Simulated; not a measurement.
**As₂H (quartet): wB97M-V, B2PLYP, PBE-QIDH, RPA-PBE over a scan of the distance As1–As2, cc-pVDZ**

How well do these functionals follow the top wave-function level for As₂H (quartet) over a scan of the distance As1–As2?

Computed with an electronic-structure code, Gaussian basis. Level: cc-pVDZ, all electrons in the functionals, frozen cores in the correlation of double hybrids and RPA.

To be run: wB97M-V, B2PLYP, PBE-QIDH, RPA-PBE, at 1.952 Å; 2.278 Å; 2.491 Å; 2.797 Å; 3.082 Å; 3.414 Å; 4.055 Å; 4.614 Å; 5.515 Å; 6.594 Å; 8.435 Å (not every functional at every point).

47 further runs of the same task are left out: 43 that didn't finish, 4 set aside as unsound or not needed.

## 1. What is computed

The geometry derives from a PBE0/def2-TZVP stationary point (not a proven minimum). One bond is set to the value named and the two fragments are kept rigid. No spin-orbit coupling is included. The filled d shell of As may be among the frozen orbitals whatever the setting's name suggests; the logs give the count.

3 atoms, charge 0, spin multiplicity 4.

Atoms are counted from 1 here; the program's logs count them from 0.

Bond lengths: As1–As2 2.491 Å, As1–H3 1.530 Å. Angles: As2–As1–H3 92.0°.

No dispersion term is added; wB97M-V holds VV10 nonlocal correlation.

The geometry shown and the zero of energy belong to the point 2.491 Å. The yardstick, UCCSDT(Q), and other wave-function levels (R restricted, U unrestricted, valence and pair active spaces) come from earlier runs.

## 2. wB97M-V, 1.952 Å

The input, in.yaml:

```yaml
crystal:
  periodic: [false, false, false]
  atoms:
    - {symbol: As, position_ang: [0.000000, -0.028819, 0.968754]}
    - {symbol: As, position_ang: [0.000000, 0.008657, -0.982886]}
    - {symbol: H, position_ang: [0.000000, 1.498651, 1.050454]}
basis:
  gaussian: {orbitals: cc-pVDZ}
magnetization: {spin_polarized: true, initial_magnetization: 3}
hamiltonian: {xc: {name: wB97M-V}}
output: {forces: true, orbitals: {seedname: orbitals}}
```

Started as:

```bash
$ dft run in.yaml --threads 1 --pin off --events-out ev --progress --plain --max-ram 2393MiB
```

Standard output (excerpt; [...] marks lines left out):

```text
Functional definition: wB97M-V
  name "wB97M-V"
  cite "Mardirossian & Head-Gordon, J. Chem. Phys. 144, 214110 (2016) doi:10.1063/1.4952647"
  cite "Becke, J. Chem. Phys. 107, 8554 (1997) doi:10.1063/1.475007"
  cite "Vydrov & Van Voorhis, J. Chem. Phys. 133, 244103 (2010) doi:10.1063/1.3521275"
  # Of w^i u^j: cxij and so on, Table III.
[...]
  gx(w, u) = 1 - cx + cx01*u + cx10*w
  gss(w, u) = css00 + css04*u^4 + css10*w + css20*w^2 + css43*w^4*u^3
  gos(w, u) = cos00 + cos10*w + (cos20 + cos21*u)*w^2 + (cos60 + cos61*u)*w^6
[...]
      + integral(e_c_pw_mod_opposite_spin*gos(b97_w_opposite, b97_u_opposite)) + vv10(b, c)
701 factors; integrals over basis functions are off by at most 1.2e-3 eV
172 factors; integrals over basis functions are off by at most 3.9e-6 eV
[...]
mean field -121685.85976451 eV, -4471.8728647074 hartree, gradient 9.5e-6 eV, S^2 3.756744; 2 other end points of the search recorded, 0 dependent functions left out
[...]
reference -121685.85979187 eV, -4471.8728657130 hartree; 35, 32 occupied and 24, 27 virtual orbitals, 701 factors
Total energy: -121685.85979187 eV, -4471.8728657130 hartree
Atom 0 at     0.000000    -0.028819     0.968754 Å, force     0.000000    -0.087680    14.219242 eV/Å
Atom 1 at     0.000000     0.008657    -0.982886 Å, force    -0.000000    -0.126033   -14.753682 eV/Å
Atom 2 at     0.000000     1.498651     1.050454 Å, force    -0.000000     0.213712     0.534439 eV/Å
Dipole moment:    -0.000000     0.094543     0.106972 e Å
```

It took 79 s on 1 thread of AMD EPYC, shared host; peak memory 0.31 GiB.

From the report: ⟨S²⟩ of the determinant 3.757 (pure quartet: 3.75).

## 3. wB97M-V, 2.278 Å

The input, in.yaml:

```yaml
crystal:
  periodic: [false, false, false]
  atoms:
    - {symbol: As, position_ang: [0.000000, -0.031927, 1.130635]}
    - {symbol: As, position_ang: [0.000000, 0.011808, -1.146945]}
    - {symbol: H, position_ang: [0.000000, 1.495543, 1.212335]}
basis:
  gaussian: {orbitals: cc-pVDZ}
magnetization: {spin_polarized: true, initial_magnetization: 3}
hamiltonian: {xc: {name: wB97M-V}}
output: {orbitals: {seedname: orbitals}}
```

The command is unchanged.

Standard output (excerpt; [...] marks lines left out):

```text
Functional definition: wB97M-V
  name "wB97M-V"
  cite "Mardirossian & Head-Gordon, J. Chem. Phys. 144, 214110 (2016) doi:10.1063/1.4952647"
  cite "Becke, J. Chem. Phys. 107, 8554 (1997) doi:10.1063/1.475007"
  cite "Vydrov & Van Voorhis, J. Chem. Phys. 133, 244103 (2010) doi:10.1063/1.3521275"
  # Of w^i u^j: cxij and so on, Table III.
[...]
  gx(w, u) = 1 - cx + cx01*u + cx10*w
[...]
702 factors; integrals over basis functions are off by at most 1.3e-3 eV
174 factors; integrals over basis functions are off by at most 4.1e-6 eV
[...]
mean field -121688.38899911 eV, -4471.9658123646 hartree, gradient 3.4e-5 eV, S^2 3.755696; 1 other end points of the search recorded, 0 dependent functions left out
reference -121688.38902725 eV, -4471.9658133990 hartree; 35, 32 occupied and 24, 27 virtual orbitals, 702 factors
Total energy: -121688.38902725 eV, -4471.9658133990 hartree
```

Run time: 29 s. Hardware: 1 thread of AMD EPYC, shared host; peak memory 0.29 GiB.

From the report: ⟨S²⟩ of the determinant 3.756 (pure quartet: 3.75).

## 4. wB97M-V, 2.491 Å

The input, in.yaml:

```yaml
crystal:
  periodic: [false, false, false]
  atoms:
    - {symbol: As, position_ang: [0.000000, -0.525099, 0.802993]}
    - {symbol: As, position_ang: [0.000000, -0.477272, -1.687686]}
    - {symbol: H, position_ang: [0.000000, 1.002371, 0.884693]}
basis:
  gaussian: {orbitals: cc-pVDZ}
magnetization: {spin_polarized: true, initial_magnetization: 3}
hamiltonian: {xc: {name: wB97M-V}}
output: {orbitals: {seedname: orbitals}}
```

Same command.

Standard output (excerpt; [...] marks lines left out):

```text
Functional definition: wB97M-V
  name "wB97M-V"
  cite "Mardirossian & Head-Gordon, J. Chem. Phys. 144, 214110 (2016) doi:10.1063/1.4952647"
  cite "Becke, J. Chem. Phys. 107, 8554 (1997) doi:10.1063/1.475007"
  cite "Vydrov & Van Voorhis, J. Chem. Phys. 133, 244103 (2010) doi:10.1063/1.3521275"
  # Of w^i u^j: cxij and so on, Table III.
[...]
  gx(w, u) = 1 - cx + cx01*u + cx10*w
[...]
702 factors; integrals over basis functions are off by at most 1.3e-3 eV
175 factors; integrals over basis functions are off by at most 4.0e-6 eV
[...]
mean field -121688.66233407 eV, -4471.9758572393 hartree, gradient 2.9e-5 eV, S^2 3.755904; 1 other end points of the search recorded, 0 dependent functions left out
reference -121688.66236274 eV, -4471.9758582929 hartree; 35, 32 occupied and 24, 27 virtual orbitals, 702 factors
Total energy: -121688.66236274 eV, -4471.9758582929 hartree
```

Wall time 30 s (1 thread of AMD EPYC, shared host); peak memory 0.29 GiB.

From the report: ⟨S²⟩ of the determinant 3.756 (pure quartet: 3.75).

## 5. wB97M-V, 2.797 Å

The input, in.yaml:

```yaml
crystal:
  periodic: [false, false, false]
  atoms:
    - {symbol: As, position_ang: [0.000000, -0.527056, 0.904928]}
    - {symbol: As, position_ang: [0.000000, -0.473357, -1.891556]}
    - {symbol: H, position_ang: [0.000000, 1.000414, 0.986628]}
basis:
  gaussian: {orbitals: cc-pVDZ}
magnetization: {spin_polarized: true, initial_magnetization: 3}
hamiltonian: {xc: {name: wB97M-V}}
output: {orbitals: {seedname: orbitals}}
```

Launched as before.

Standard output (excerpt; [...] marks lines left out):

```text
Functional definition: wB97M-V
  name "wB97M-V"
  cite "Mardirossian & Head-Gordon, J. Chem. Phys. 144, 214110 (2016) doi:10.1063/1.4952647"
  cite "Becke, J. Chem. Phys. 107, 8554 (1997) doi:10.1063/1.475007"
  cite "Vydrov & Van Voorhis, J. Chem. Phys. 133, 244103 (2010) doi:10.1063/1.3521275"
  # Of w^i u^j: cxij and so on, Table III.
[...]
  gx(w, u) = 1 - cx + cx01*u + cx10*w
[...]
703 factors; integrals over basis functions are off by at most 1.3e-3 eV
176 factors; integrals over basis functions are off by at most 4.3e-6 eV
[...]
mean field -121688.34793743 eV, -4471.9643033760 hartree, gradient 5.5e-5 eV, S^2 3.761336; 2 other end points of the search recorded, 0 dependent functions left out
reference -121688.34796684 eV, -4471.9643044565 hartree; 35, 32 occupied and 24, 27 virtual orbitals, 703 factors
Total energy: -121688.34796684 eV, -4471.9643044565 hartree
```

Run time: 33 s. Hardware: 1 thread of AMD EPYC, shared host; peak memory 0.29 GiB.

From the report: ⟨S²⟩ of the determinant 3.761 (pure quartet: 3.75).

From 2.491 Å: +0.314 eV.

## 6. wB97M-V, 3.082 Å

The input, in.yaml:

```yaml
crystal:
  periodic: [false, false, false]
  atoms:
    - {symbol: As, position_ang: [0.000000, -0.528880, 0.999911]}
    - {symbol: As, position_ang: [0.000000, -0.469709, -2.081521]}
    - {symbol: H, position_ang: [0.000000, 0.998590, 1.081611]}
basis:
  gaussian: {orbitals: cc-pVDZ}
magnetization: {spin_polarized: true, initial_magnetization: 3}
hamiltonian: {xc: {name: wB97M-V}}
output: {orbitals: {seedname: orbitals}}
```

The command is unchanged.

Standard output (excerpt; [...] marks lines left out):

```text
Functional definition: wB97M-V
  name "wB97M-V"
  cite "Mardirossian & Head-Gordon, J. Chem. Phys. 144, 214110 (2016) doi:10.1063/1.4952647"
  cite "Becke, J. Chem. Phys. 107, 8554 (1997) doi:10.1063/1.475007"
  cite "Vydrov & Van Voorhis, J. Chem. Phys. 133, 244103 (2010) doi:10.1063/1.3521275"
  # Of w^i u^j: cxij and so on, Table III.
[...]
  gx(w, u) = 1 - cx + cx01*u + cx10*w
[...]
704 factors; integrals over basis functions are off by at most 1.3e-3 eV
176 factors; integrals over basis functions are off by at most 4.4e-6 eV
[...]
mean field -121687.81065430 eV, -4471.9445585850 hartree, gradient 3.5e-5 eV, S^2 3.884842; 3 other end points of the search recorded, 0 dependent functions left out
reference -121687.81068434 eV, -4471.9445596888 hartree; 35, 32 occupied and 24, 27 virtual orbitals, 704 factors
Total energy: -121687.81068434 eV, -4471.9445596888 hartree
```

It took 49 s on 1 thread of AMD EPYC, shared host; peak memory 0.31 GiB.

From the report: ⟨S²⟩ of the determinant 3.885 (pure quartet: 3.75).

From 2.491 Å: +0.852 eV.

## 7. wB97M-V, 3.414 Å

The input, in.yaml:

```yaml
crystal:
  periodic: [false, false, false]
  atoms:
    - {symbol: As, position_ang: [0.000000, -0.531005, 1.110557]}
    - {symbol: As, position_ang: [0.000000, -0.465460, -2.302814]}
    - {symbol: H, position_ang: [0.000000, 0.996465, 1.192257]}
basis:
  gaussian: {orbitals: cc-pVDZ}
magnetization: {spin_polarized: true, initial_magnetization: 3}
hamiltonian: {xc: {name: wB97M-V}}
output: {orbitals: {seedname: orbitals}}
```

Launched as before.

Standard output (excerpt; [...] marks lines left out):

```text
Functional definition: wB97M-V
  name "wB97M-V"
  cite "Mardirossian & Head-Gordon, J. Chem. Phys. 144, 214110 (2016) doi:10.1063/1.4952647"
  cite "Becke, J. Chem. Phys. 107, 8554 (1997) doi:10.1063/1.475007"
  cite "Vydrov & Van Voorhis, J. Chem. Phys. 133, 244103 (2010) doi:10.1063/1.3521275"
  # Of w^i u^j: cxij and so on, Table III.
[...]
  gx(w, u) = 1 - cx + cx01*u + cx10*w
[...]
704 factors; integrals over basis functions are off by at most 1.3e-3 eV
176 factors; integrals over basis functions are off by at most 4.6e-6 eV
[...]
mean field -121687.37379072 eV, -4471.9285041447 hartree, gradient 9.3e-6 eV, S^2 4.352320; 7 other end points of the search recorded, 0 dependent functions left out
reference -121687.37382148 eV, -4471.9285052748 hartree; 35, 32 occupied and 24, 27 virtual orbitals, 704 factors
Total energy: -121687.37382148 eV, -4471.9285052748 hartree
```

It took 2 min on 1 thread of AMD EPYC, shared host; peak memory 0.33 GiB.

From the report: ⟨S²⟩ of the determinant 4.352 (pure quartet: 3.75). The determinant is far from a pure spin state, so its energy mixes those of several spin states (harmless only where they are near-degenerate, as at dissociation).

From 2.491 Å: +1.289 eV.

## 8. B2PLYP, 1.952 Å

The input, in.yaml:

```yaml
crystal:
  periodic: [false, false, false]
  atoms:
    - {symbol: As, position_ang: [0.000000, -0.028819, 0.968754]}
    - {symbol: As, position_ang: [0.000000, 0.008657, -0.982886]}
    - {symbol: H, position_ang: [0.000000, 1.498651, 1.050454]}
basis:
  gaussian: {orbitals: cc-pVDZ}
magnetization: {spin_polarized: true, initial_magnetization: 3}
hamiltonian: {xc: {name: B2PLYP}}
correlation: {electrons: outside_noble_gas}
```

Launched as before.

Standard output (excerpt; [...] marks lines left out):

```text
Functional definition: B2PLYP
  name "B2PLYP"
  cite "Grimme, J. Chem. Phys. 124, 034108 (2006) doi:10.1063/1.2148954"
  cite "Becke, Phys. Rev. A 38, 3098 (1988) doi:10.1103/PhysRevA.38.3098"
  cite "Lee, Yang & Parr, Phys. Rev. B 37, 785 (1988) doi:10.1103/PhysRevB.37.785"
[...]
701 factors; integrals over basis functions are off by at most 1.2e-3 eV
[...]
mean field -121668.17047259 eV, -4471.2227952198 hartree, gradient 1.3e-6 eV, S^2 3.763237; 3 other end points of the search recorded, 0 dependent functions left out
28 core orbitals not correlated: weight in the atoms' cores, before any rotation towards them, 0.998 or more for the frozen orbitals, at most 0.001 for the correlated occupied ones
reference -121668.17058009 eV, -4471.2227991702 hartree; 7, 4 occupied and 24, 27 virtual orbitals, 701 factors
second order -5.21750796 eV of doubles, -0.00000000 eV of singles
Total energy: -121669.57930724 eV, -4471.2745689381 hartree
```

Run time: 20 s. Hardware: 1 thread of AMD EPYC, shared host.

From the report: ⟨S²⟩ of the determinant 3.763 (pure quartet: 3.75).

## 9. B2PLYP, 2.278 Å

The input, in.yaml:

```yaml
crystal:
  periodic: [false, false, false]
  atoms:
    - {symbol: As, position_ang: [0.000000, -0.031927, 1.130635]}
    - {symbol: As, position_ang: [0.000000, 0.011808, -1.146945]}
    - {symbol: H, position_ang: [0.000000, 1.495543, 1.212335]}
basis:
  gaussian: {orbitals: cc-pVDZ}
magnetization: {spin_polarized: true, initial_magnetization: 3}
hamiltonian: {xc: {name: B2PLYP}}
correlation: {electrons: outside_noble_gas}
```

The command is unchanged.

Standard output (excerpt; [...] marks lines left out):

```text
Functional definition: B2PLYP
  name "B2PLYP"
  cite "Grimme, J. Chem. Phys. 124, 034108 (2006) doi:10.1063/1.2148954"
  cite "Becke, Phys. Rev. A 38, 3098 (1988) doi:10.1103/PhysRevA.38.3098"
  cite "Lee, Yang & Parr, Phys. Rev. B 37, 785 (1988) doi:10.1103/PhysRevB.37.785"
[...]
702 factors; integrals over basis functions are off by at most 1.3e-3 eV
[...]
mean field -121670.82804798 eV, -4471.3204593140 hartree, gradient 4.4e-6 eV, S^2 3.760840; 2 other end points of the search recorded, 0 dependent functions left out
28 core orbitals not correlated: weight in the atoms' cores, before any rotation towards them, 0.999 or more for the frozen orbitals, at most 0.000 for the correlated occupied ones
reference -121670.82815767 eV, -4471.3204633451 hartree; 7, 4 occupied and 24, 27 virtual orbitals, 702 factors
second order -5.23587105 eV of doubles, -0.00000000 eV of singles
Total energy: -121672.24184286 eV, -4471.3724153174 hartree
```

Run time: 10 s. Hardware: 1 thread of AMD EPYC, shared host.

From the report: ⟨S²⟩ of the determinant 3.761 (pure quartet: 3.75).

## 10. B2PLYP, 2.491 Å

The input, in.yaml:

```yaml
crystal:
  periodic: [false, false, false]
  atoms:
    - {symbol: As, position_ang: [0.000000, -0.525099, 0.802993]}
    - {symbol: As, position_ang: [0.000000, -0.477272, -1.687686]}
    - {symbol: H, position_ang: [0.000000, 1.002371, 0.884693]}
basis:
  gaussian: {orbitals: cc-pVDZ}
magnetization: {spin_polarized: true, initial_magnetization: 3}
hamiltonian: {xc: {name: B2PLYP}}
correlation: {electrons: outside_noble_gas}
```

Same command.

Standard output (excerpt; [...] marks lines left out):

```text
Functional definition: B2PLYP
  name "B2PLYP"
  cite "Grimme, J. Chem. Phys. 124, 034108 (2006) doi:10.1063/1.2148954"
  cite "Becke, Phys. Rev. A 38, 3098 (1988) doi:10.1103/PhysRevA.38.3098"
  cite "Lee, Yang & Parr, Phys. Rev. B 37, 785 (1988) doi:10.1103/PhysRevB.37.785"
[...]
702 factors; integrals over basis functions are off by at most 1.3e-3 eV
[...]
mean field -121671.16352530 eV, -4471.3327878781 hartree, gradient 5.1e-6 eV, S^2 3.760823; 2 other end points of the search recorded, 0 dependent functions left out
28 core orbitals not correlated: weight in the atoms' cores, before any rotation towards them, 1.000 or more for the frozen orbitals, at most 0.000 for the correlated occupied ones
reference -121671.16363678 eV, -4471.3327919747 hartree; 7, 4 occupied and 24, 27 virtual orbitals, 702 factors
second order -5.27198685 eV of doubles, -0.00000000 eV of singles
Total energy: -121672.58707323 eV, -4471.3851022994 hartree
```

Run time: 11 s. Hardware: 1 thread of AMD EPYC, shared host.

From the report: ⟨S²⟩ of the determinant 3.761 (pure quartet: 3.75).

(Part 1 of 3 ends here.)
